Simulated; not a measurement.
**Fe: moment against volume**

Aim: scale the cell of Fe and follow its moments, with and without spin polarisation. The runs shown use LAPW and crystal datasets. Companion runs by PAW are cited. Its runs: free moments (LAPW); volume scaled by 0.85 (LAPW and crystal datasets); volume scaled by 0.9 (LAPW); volume scaled by 0.9, no spin polarisation (LAPW); volume scaled by 0.95 (LAPW); volume scaled by 1.05 (LAPW); volume scaled by 1.18 (LAPW).

This is Fe in the hcp structure; at room conditions it is bcc.

Method: DFT PBEsol, with the methods named in each step.

## (1) The starting structure

The structure is hexagonal, space group P6_3/mmc (No. 194). The conventional cell has a = 2.347 Å, b = 2.347 Å, c = 3.797 Å, α = 90.00°, β = 90.00°, γ = 120.00°. Around Fe (site symmetry -6m2) lie 12 Fe at 2.33 to 2.35 Å.

As a file:

```cif
data_structure
_symmetry_space_group_name_H-M 'P 1'
_symmetry_Int_Tables_number 1
_cell_length_a 2.3470
_cell_length_b 2.3470
_cell_length_c 3.7970
_cell_angle_alpha 90.000
_cell_angle_beta 90.000
_cell_angle_gamma 120.000
_cell_volume 18.11
loop_
_atom_site_label
_atom_site_type_symbol
_atom_site_fract_x
_atom_site_fract_y
_atom_site_fract_z
_atom_site_occupancy
Fe1 Fe 0.33333 0.66667 0.25000 1
Fe2 Fe 0.66667 0.33333 0.75000 1
```

Atoms are numbered in the order of the input: Fe1, Fe2.

## (2) Free moments, LAPW

File input.yaml:

```yaml
crystal:
  lattice:
    - [2.347, 0.0, 0.0]
    - [-1.1735, 2.0325616227, 0.0]
    - [0.0, 0.0, 3.797]
  atoms:
    - { symbol: Fe, position: [0.3333333333, 0.6666666667, 0.25], spin: 3.0 }
    - { symbol: Fe, position: [0.6666666667, 0.3333333333, 0.75], spin: 3.0 }
magnetization:
  spin_polarized: true
kpoints:
  mp_grid: { grid: [14, 14, 8] }
scf:
  occupations: { method: fermi_dirac, width: 0.1 }
  lower_state_search: "off"
hamiltonian:
  xc: pbesol
  pseudopotentials: { kind: all_electron, lapw: { basis_error: 0.001 } }
output:
  forces: true
  stress: true
  eigenvalues: false
  populations: true
```

Run with:

```sh
dft run input.yaml --threads 1 --pin off --max-ram 3072MiB --backend cpu --events-out ev --progress --plain --runs-dir out
```

Log, shortened:

```text
settings of this run that can trade accuracy for cost: output.eigenvalues: false. Do not mix this run's numbers with those of runs without the same settings; the input reference describes each key
Fe: projections on atomic orbitals take those of the free atom 1s2 2s2 2p6 3s2 3p6 3d6 4s2, of charge +0.00 (hamiltonian.pseudopotentials.projection_atoms)
LAPW: plane waves up to 9.651 Å⁻¹, error target 1.0e-3 eV per atom; small_component_spin mean_spin; Fe in spheres of 1.166 Å, 16 of its electrons in bands, Dirac shells []
[...]
Pseudopotentials: kind: all_electron
Pseudopotential: Fe, LAPW, valence charge 16, Koelling and Harmon's equation, gaussian nucleus
Functional definition: PBEsol
[...]
Crystal: 2 atoms, lattice volume = 18.113 Å³
Basis set: ecut = 354.8389641188538 eV, 287 PW (Γ), exchange–correlation at level 2
Bands: 23, of which v1, the nominal top of the filled ones, is band 16 counted from 1 (15 counted from 0)
Symmetry: 24 space group operations
Space group: P63/mmc (ITA 194), of the structure as read, at distance tolerance 2.6e-5 Å
Magnetic group: BNS 194.263 (UNI 1493), of the structure as read, at distance tolerance 2.6e-5 Å
k-points: 120 of 1568
[...]
Starting moments: Σ|m| = 6 μB on 2 of 2 sites
[...]
SCF iter   1: F=—  HF=-69203.697872 eV  |F-HF|=—  |Δ(HF+E_count)|=         —  Δρ=7.62e-2 (↑7.62e-2 ↓6.95e-2)  dr2=5.19e-2  dr2_m=8.54e-1  M=3.540 μB ∫|m|=3.577 μB  β_m=0.30  ethr=1.60e-4  ⟨swp⟩=3.0  Hψ=40978  notcnv=0
[...]
spin-set hold released at iteration 12 (site moments contracting): the magnetisation degrees of freedom join the quasi-Newton model from the next iteration; the mixer history was flushed
[...]
SCF iter  21: F=-69204.895296 eV  HF=-69204.895296 eV  |F-HF|=2.91e-11  |Δ(HF+E_count)|=  3.93e-10  Δρ=6.20e-8 (↑6.20e-8 ↓5.35e-8)  dr2=6.16e-14  dr2_m=5.23e-13  M=-0.000 μB ∫|m|=0.000 μB  ethr=1.00e-12  ⟨swp⟩=2.0  Hψ=15240  notcnv=0
WARN: the starting moments were not kept: the SCF closed with an absolute magnetisation of 1.5e-6 μB, where they sum to 6 μB in size (2 sites). That is at most 0.1 of that sum. Measured as dr2_m measures the in/out step, that magnetisation stands 9.9e-14 eV from none, at or under the [...]
SCF converged after 21 iterations
Magnetization: -0.0000 μB (16.0000 up, 16.0000 down)
Absolute magnetization: 0.0000 μB (∫|ρ↑−ρ↓|)
Spin contamination: 0.0000 ħ² per cell (⟨S²⟩ above its minimum at these occupations)
Per-site moments (μB) at R_I (Å): [(-2.6178768663953633e-7, 1.1662373709082299), (-2.6178768663953633e-7, 1.1662373709082299)]
Free energy (F): -69204.895296 eV
[...]
E sigma→0 (E₀):  -69204.858326 eV
Entropy (-TS):   -0.073939 eV (-36.970 meV/atom)
Fermi energy:    24.221755 eV
[...]
--- Forces (eV/Å), atoms counted from 1 ---
  atom   1  Fe    -0.00000000     0.00000000     0.00000000
  atom   2  Fe    -0.00000000    -0.00000000    -0.00000000
[...]
--- Stress (GPa, compression-positive) ---
       35.956580       0.000000      -0.000000
        0.000000      35.956580      -0.000000
       -0.000000      -0.000000      22.578161
  P = ⅓ Tr σ = 31.4971 GPa (314.971 kbar)
--- Löwdin populations: 2 sites ---
  site symbol       q [e]    m [muB]
     0     Fe     25.8254    -0.0000
     1     Fe     25.8254    -0.0000
  spilling = 0.006716 (of n_electrons = 52.000000)
settings of this run that can trade accuracy for cost: output.eigenvalues: false. Do not mix this run's numbers with those of runs without the same settings; the input reference describes each key
```

It took 90 s on 1 thread of Arm Neoverse V1, shared host; peak memory 0.61 GiB.

In short: total moment 0.00 μB; site moments Fe1 0.00, Fe2 0.00 μB; pressure 31.50 GPa.

## (3) Volume scaled by 0.85, LAPW

input.yaml, as its differences from that of step 2:

```diff
@@ -2,5 +2,5 @@
   lattice:
-    - [2.347, 0.0, 0.0]
-    - [-1.1735, 2.0325616227, 0.0]
-    - [0.0, 0.0, 3.797]
+    - [2.2232385527, 0.0, 0.0]
+    - [-1.1116192763, 1.9253810653, 0.0]
+    - [0.0, 0.0, 3.5967774966]
   atoms:
```

Run with:

```sh
dft run input.yaml --threads 1 --pin off --max-ram 3072MiB --backend cpu --events-out ev --progress --plain --runs-dir out
```

Log, shortened:

```text
settings of this run that can trade accuracy for cost: output.eigenvalues: false. Do not mix this run's numbers with those of runs without the same settings; the input reference describes each key
Fe: projections on atomic orbitals take those of the free atom 1s2 2s2 2p6 3s2 3p6 3d6 4s2, of charge +0.00 (hamiltonian.pseudopotentials.projection_atoms)
LAPW: plane waves up to 10.263 Å⁻¹, error target 1.0e-3 eV per atom; small_component_spin mean_spin; Fe in spheres of 1.105 Å, 16 of its electrons in bands, Dirac shells []
[...]
[... 3 set-up lines as earlier in the session ...]
[...]
Crystal: 2 atoms, lattice volume = 15.396 Å³
Basis set: ecut = 401.269440140955 eV, 287 PW (Γ), exchange–correlation at level 2
Bands: 23, of which v1, the nominal top of the filled ones, is band 16 counted from 1 (15 counted from 0)
[... 1 set-up line as earlier in the session ...]
[...]
WARN: the starting moments were not kept: the SCF closed with an absolute magnetisation of 7.1e-7 μB, where they sum to 6 μB in size (2 sites). That is at most 0.1 of that sum. Measured as dr2_m measures the in/out step, that magnetisation stands 5.8e-14 eV from none, at or under the [...]
Magnetization: 0.0000 μB (16.0000 up, 16.0000 down)
Absolute magnetization: 0.0000 μB (∫|ρ↑−ρ↓|)
Spin contamination: 0.0000 ħ² per cell (⟨S²⟩ above its minimum at these occupations)
Per-site moments (μB) at R_I (Å): [(2.6560932298025364e-7, 1.104739618483023), (2.6560932298025364e-7, 1.104739618483023)]
Free energy (F): -69203.590312 eV
[...]
E sigma→0 (E₀):  -69203.560002 eV
Entropy (-TS):   -0.060620 eV (-30.310 meV/atom)
Fermi energy:    29.214780 eV
[...]
--- Forces (eV/Å), atoms counted from 1 ---
  atom   1  Fe    -0.00000000     0.00000000     0.00000000
  atom   2  Fe     0.00000000    -0.00000000    -0.00000000
[...]
--- Stress (GPa, compression-positive) ---
      142.210170      -0.000000      -0.000000
       -0.000000     142.210170      -0.000000
       -0.000000      -0.000000     123.697800
  P = ⅓ Tr σ = 136.0394 GPa (1360.394 kbar)
--- Löwdin populations: 2 sites ---
  site symbol       q [e]    m [muB]
     0     Fe     25.8432     0.0000
     1     Fe     25.8432     0.0000
  spilling = 0.006029 (of n_electrons = 52.000000)
settings of this run that can trade accuracy for cost: output.eigenvalues: false. Do not mix this run's numbers with those of runs without the same settings; the input reference describes each key
```

Run time: 88 s. Hardware: 1 thread of Arm Neoverse V1, shared host; peak memory 0.63 GiB.

Read from it: total moment 0.00 μB; site moments Fe1 0.00, Fe2 0.00 μB; pressure 136.04 GPa.

## (4) Volume scaled by 0.85, crystal datasets

input.yaml, as its differences from that of step 3:

```diff
@@ -17,3 +17,3 @@
   xc: pbesol
-  pseudopotentials: { kind: all_electron, lapw: { basis_error: 0.001 } }
+  pseudopotentials: { kind: all_electron, datasets: crystal }
 output:
@@ -22,2 +22 @@
   eigenvalues: false
-  populations: true
```

Run with:

```sh
dft run input.yaml --threads 1 --pin off --max-ram 3072MiB --backend cpu --events-out ev --progress --plain --runs-dir out
```

Log, shortened:

```text
settings of this run that can trade accuracy for cost: output.eigenvalues: false. Do not mix this run's numbers with those of runs without the same settings; the input reference describes each key
[...]
[... 1 set-up line as earlier in the session ...]
Pseudopotential: Fe, paw, valence charge 16, recommended cutoff 440 eV (normal), Koelling and Harmon's equation, gaussian nucleus
[... 1 set-up line as earlier in the session ...]
[...]
Crystal: 2 atoms, lattice volume = 15.396 Å³
Basis set: ecut = 440 eV, 313 PW (Γ), exchange–correlation on 32×32×50 points (8 copies of the dense FFT grid, shifted against one another)
Bands: 23, of which v1, the nominal top of the filled ones, is band 16 counted from 1 (15 counted from 0)
[... 1 set-up line as earlier in the session ...]
Space group: P63/mmc (ITA 194), of the structure as read, at distance tolerance 2.5e-5 Å
Magnetic group: BNS 194.263 (UNI 1493), of the structure as read, at distance tolerance 2.5e-5 Å
k-points: 120 of 1568
[...]
Starting moments: Σ|m| = 6 μB on 2 of 2 sites
[...]
WARN: the starting moments were not kept: the SCF closed with an absolute magnetisation of 2.7e-5 μB, where they sum to 6 μB in size (2 sites). That is at most 0.1 of that sum. Measured as dr2_m measures the in/out step, that magnetisation stands 2.1e-10 eV from none, at or under the [...]
By the cutoff:   a pressure is off by up to 0.008 GPa (1.2 times the spheres' own share and the shells' term, over an atom's volume, and 0.004 GPa: a bound that held against runs at twice the plane waves)
Past the cutoffs: a stress includes 0.0019 GPa for waves and charges beyond them, in addition to the slope of what the spheres take
In the spheres:  the bands' charges fall short by 4.3e-7 e at most (sound up to 1e-3)
Fermi energy:    29.214772 eV
[...]
  The terms above E_closure are by the made datasets' own strengths, without shells solved beside the bands.
--- Forces (eV/Å), atoms counted from 1 ---
  atom   1  Fe    -0.00000000    -0.00000000     0.00000000
  atom   2  Fe     0.00000000     0.00000000    -0.00000000
[...]
--- Stress (GPa, compression-positive) ---
      142.209093      -0.000000       0.000000
       -0.000000     142.209093      -0.000000
        0.000000      -0.000000     123.694964
  P = ⅓ Tr σ = 136.0377 GPa (1360.377 kbar)
settings of this run that can trade accuracy for cost: output.eigenvalues: false. Do not mix this run's numbers with those of runs without the same settings; the input reference describes each key
```

Wall time 45 s (1 thread of Arm Neoverse V1, shared host); peak memory 0.82 GiB.

Read from it: total moment 0.00 μB; site moments Fe1 0.00, Fe2 0.00 μB; pressure 136.04 GPa.

## (5) Volume scaled by 0.9, LAPW

input.yaml, as its differences from that of step 4:

```diff
@@ -2,5 +2,5 @@
   lattice:
-    - [2.2232385527, 0.0, 0.0]
-    - [-1.1116192763, 1.9253810653, 0.0]
-    - [0.0, 0.0, 3.5967774966]
+    - [2.2660035857, 0.0, 0.0]
+    - [-1.1330017928, 1.9624166703, 0.0]
+    - [0.0, 0.0, 3.6659631934]
   atoms:
@@ -17,3 +17,3 @@
   xc: pbesol
-  pseudopotentials: { kind: all_electron, datasets: crystal }
+  pseudopotentials: { kind: all_electron, lapw: { basis_error: 0.001 } }
 output:
@@ -22 +22,2 @@
   eigenvalues: false
+  populations: true
```

Run with:

```sh
dft run input.yaml --threads 1 --pin off --max-ram 3072MiB --backend cpu --events-out ev --progress --plain --runs-dir out
```

Log, shortened:

```text
settings of this run that can trade accuracy for cost: output.eigenvalues: false. Do not mix this run's numbers with those of runs without the same settings; the input reference describes each key
Fe: projections on atomic orbitals take those of the free atom 1s2 2s2 2p6 3s2 3p6 3d6 4s2, of charge +0.00 (hamiltonian.pseudopotentials.projection_atoms)
LAPW: plane waves up to 10.044 Å⁻¹, error target 1.0e-3 eV per atom; small_component_spin mean_spin; Fe in spheres of 1.126 Å, 16 of its electrons in bands, Dirac shells []
[...]
[... 3 set-up lines as earlier in the session ...]
[...]
Crystal: 2 atoms, lattice volume = 16.302 Å³
Basis set: ecut = 384.3680519718061 eV, 287 PW (Γ), exchange–correlation at level 2
Bands: 23, of which v1, the nominal top of the filled ones, is band 16 counted from 1 (15 counted from 0)
[... 1 set-up line as earlier in the session ...]
[...]
WARN: the starting moments were not kept: the SCF closed with an absolute magnetisation of 2.6e-6 μB, where they sum to 6 μB in size (2 sites). That is at most 0.1 of that sum. Measured as dr2_m measures the in/out step, that magnetisation stands 1.5e-13 eV from none, at or under the [...]
Magnetization: 0.0000 μB (16.0000 up, 16.0000 down)
Absolute magnetization: 0.0000 μB (∫|ρ↑−ρ↓|)
Spin contamination: 0.0000 ħ² per cell (⟨S²⟩ above its minimum at these occupations)
Per-site moments (μB) at R_I (Å): [(2.097631366382302e-7, 1.1259898015580596), (2.097631366382302e-7, 1.1259898015580596)]
Free energy (F): -69204.228395 eV
[...]
E sigma→0 (E₀):  -69204.196033 eV
Entropy (-TS):   -0.064725 eV (-32.363 meV/atom)
Fermi energy:    27.370690 eV
[...]
--- Forces (eV/Å), atoms counted from 1 ---
  atom   1  Fe    -0.00000000    -0.00000000     0.00000000
  atom   2  Fe     0.00000000     0.00000000     0.00000000
[...]
--- Stress (GPa, compression-positive) ---
       97.226362       0.000000       0.000000
        0.000000      97.226362       0.000000
        0.000000       0.000000      80.656924
  P = ⅓ Tr σ = 91.7032 GPa (917.032 kbar)
--- Löwdin populations: 2 sites ---
  site symbol       q [e]    m [muB]
     0     Fe     25.8366     0.0000
     1     Fe     25.8366     0.0000
  spilling = 0.006283 (of n_electrons = 52.000000)
settings of this run that can trade accuracy for cost: output.eigenvalues: false. Do not mix this run's numbers with those of runs without the same settings; the input reference describes each key
```

Run time: 84 s. Hardware: 1 thread of Arm Neoverse V1, shared host; peak memory 0.62 GiB.

In short: total moment 0.00 μB; site moments Fe1 0.00, Fe2 0.00 μB; pressure 91.70 GPa.

## (6) Volume scaled by 0.9, no spin polarisation, LAPW

input.yaml, as its differences from that of step 5:

```diff
@@ -6,6 +6,4 @@
   atoms:
-    - { symbol: Fe, position: [0.3333333333, 0.6666666667, 0.25], spin: 3.0 }
-    - { symbol: Fe, position: [0.6666666667, 0.3333333333, 0.75], spin: 3.0 }
-magnetization:
-  spin_polarized: true
+    - { symbol: Fe, position: [0.3333333333, 0.6666666667, 0.25] }
+    - { symbol: Fe, position: [0.6666666667, 0.3333333333, 0.75] }
 kpoints:
@@ -22,2 +20 @@
   eigenvalues: false
-  populations: true
```

Run with:

```sh
dft run input.yaml --threads 1 --pin off --max-ram 3072MiB --backend cpu --events-out ev --progress --plain --runs-dir out
```

Log, shortened:

```text
settings of this run that can trade accuracy for cost: output.eigenvalues: false. Do not mix this run's numbers with those of runs without the same settings; the input reference describes each key
LAPW: plane waves up to 10.044 Å⁻¹, error target 1.0e-3 eV per atom; small_component_spin mean_spin; Fe in spheres of 1.126 Å, 16 of its electrons in bands, Dirac shells []
[...]
[... 3 set-up lines as earlier in the session ...]
[...]
Crystal: 2 atoms, lattice volume = 16.302 Å³
Basis set: ecut = 384.3680519718061 eV, 287 PW (Γ), exchange–correlation at level 2
Bands: 20, of which v1, the nominal top of the filled ones, is band 16 counted from 1 (15 counted from 0)
[... 1 set-up line as earlier in the session ...]
[...]
SCF iter   6: F=-69204.228395 eV  HF=-69204.228395 eV  |F-HF|=3.81e-8  |Δ(HF+E_count)|=   2.26e-7  Δρ=9.40e-6  dr2=8.41e-9  ethr=1.15e-9  ⟨swp⟩=2.0  Hψ=7712  notcnv=0
[...]
SCF converged after 6 iterations
Free energy (F): -69204.228395 eV
[...]
E sigma→0 (E₀):  -69204.196033 eV
Entropy (-TS):   -0.064725 eV (-32.363 meV/atom)
Fermi energy:    27.370688 eV
[...]
--- Forces (eV/Å), atoms counted from 1 ---
  atom   1  Fe    -0.00000000    -0.00000000     0.00000000
  atom   2  Fe     0.00000000     0.00000000     0.00000000
[...]
--- Stress (GPa, compression-positive) ---
       97.225579       0.000000       0.000000
        0.000000      97.225579       0.000000
        0.000000       0.000000      80.658897
  P = ⅓ Tr σ = 91.7034 GPa (917.034 kbar)
settings of this run that can trade accuracy for cost: output.eigenvalues: false. Do not mix this run's numbers with those of runs without the same settings; the input reference describes each key
```

Run time: 21 s. Hardware: 1 thread of Arm Neoverse V1, shared host; peak memory 0.44 GiB.

Read from it: pressure 91.70 GPa.

## (7) Volume scaled by 0.95, LAPW

File input.yaml:

```yaml
crystal:
  lattice:
    - [2.3072126526, 0.0, 0.0]
    - [-1.1536063263, 1.9981047691, 0.0]
    - [0.0, 0.0, 3.7326316328]
  atoms:
    - { symbol: Fe, position: [0.3333333333, 0.6666666667, 0.25], spin: 3.0 }
    - { symbol: Fe, position: [0.6666666667, 0.3333333333, 0.75], spin: 3.0 }
magnetization:
  spin_polarized: true
kpoints:
  mp_grid: { grid: [14, 14, 8] }
scf:
  occupations: { method: fermi_dirac, width: 0.1 }
  lower_state_search: "off"
hamiltonian:
  xc: pbesol
  pseudopotentials: { kind: all_electron, lapw: { basis_error: 0.001 } }
output:
  forces: true
  stress: true
  eigenvalues: false
  populations: true
```

Run with:

```sh
dft run input.yaml --threads 1 --pin off --max-ram 3072MiB --backend cpu --events-out ev --progress --plain --runs-dir out
```

Log, shortened:

```text
settings of this run that can trade accuracy for cost: output.eigenvalues: false. Do not mix this run's numbers with those of runs without the same settings; the input reference describes each key
Fe: projections on atomic orbitals take those of the free atom 1s2 2s2 2p6 3s2 3p6 3d6 4s2, of charge +0.00 (hamiltonian.pseudopotentials.projection_atoms)
LAPW: plane waves up to 9.841 Å⁻¹, error target 1.0e-3 eV per atom; small_component_spin mean_spin; Fe in spheres of 1.146 Å, 16 of its electrons in bands, Dirac shells []
[...]
[... 3 set-up lines as earlier in the session ...]
[...]
Crystal: 2 atoms, lattice volume = 17.208 Å³
Basis set: ecut = 368.95240981164113 eV, 287 PW (Γ), exchange–correlation at level 2
Bands: 23, of which v1, the nominal top of the filled ones, is band 16 counted from 1 (15 counted from 0)
[... 1 set-up line as earlier in the session ...]
[...]
WARN: the starting moments were not kept: the SCF closed with an absolute magnetisation of 9.0e-7 μB, where they sum to 6 μB in size (2 sites). That is at most 0.1 of that sum. Measured as dr2_m measures the in/out step, that magnetisation stands 1.4e-14 eV from none, at or under the [...]
Magnetization: 0.0000 μB (16.0000 up, 16.0000 down)
Absolute magnetization: 0.0000 μB (∫|ρ↑−ρ↓|)
Spin contamination: 0.0000 ħ² per cell (⟨S²⟩ above its minimum at these occupations)
Per-site moments (μB) at R_I (Å): [(-2.4465578007948352e-8, 1.1464668164238347), (-2.4465578007948352e-8, 1.1464668164238347)]
Free energy (F): -69204.646425 eV
[...]
E sigma→0 (E₀):  -69204.611847 eV
Entropy (-TS):   -0.069155 eV (-34.577 meV/atom)
Fermi energy:    25.715421 eV
[...]
--- Forces (eV/Å), atoms counted from 1 ---
  atom   1  Fe    -0.00000000     0.00000000     0.00000000
  atom   2  Fe     0.00000000    -0.00000000    -0.00000000
[...]
--- Stress (GPa, compression-positive) ---
       62.650216      -0.000000      -0.000000
       -0.000000      62.650216       0.000000
       -0.000000       0.000000      47.780777
  P = ⅓ Tr σ = 57.6937 GPa (576.937 kbar)
--- Löwdin populations: 2 sites ---
  site symbol       q [e]    m [muB]
     0     Fe     25.8307    -0.0000
     1     Fe     25.8307    -0.0000
  spilling = 0.006512 (of n_electrons = 52.000000)
settings of this run that can trade accuracy for cost: output.eigenvalues: false. Do not mix this run's numbers with those of runs without the same settings; the input reference describes each key
```

Run time: 88 s. Hardware: 1 thread of Arm Neoverse V1, shared host; peak memory 0.62 GiB.

Result: total moment 0.00 μB; site moments Fe1 0.00, Fe2 0.00 μB; pressure 57.69 GPa.

(Continued in part 2 of 2.)
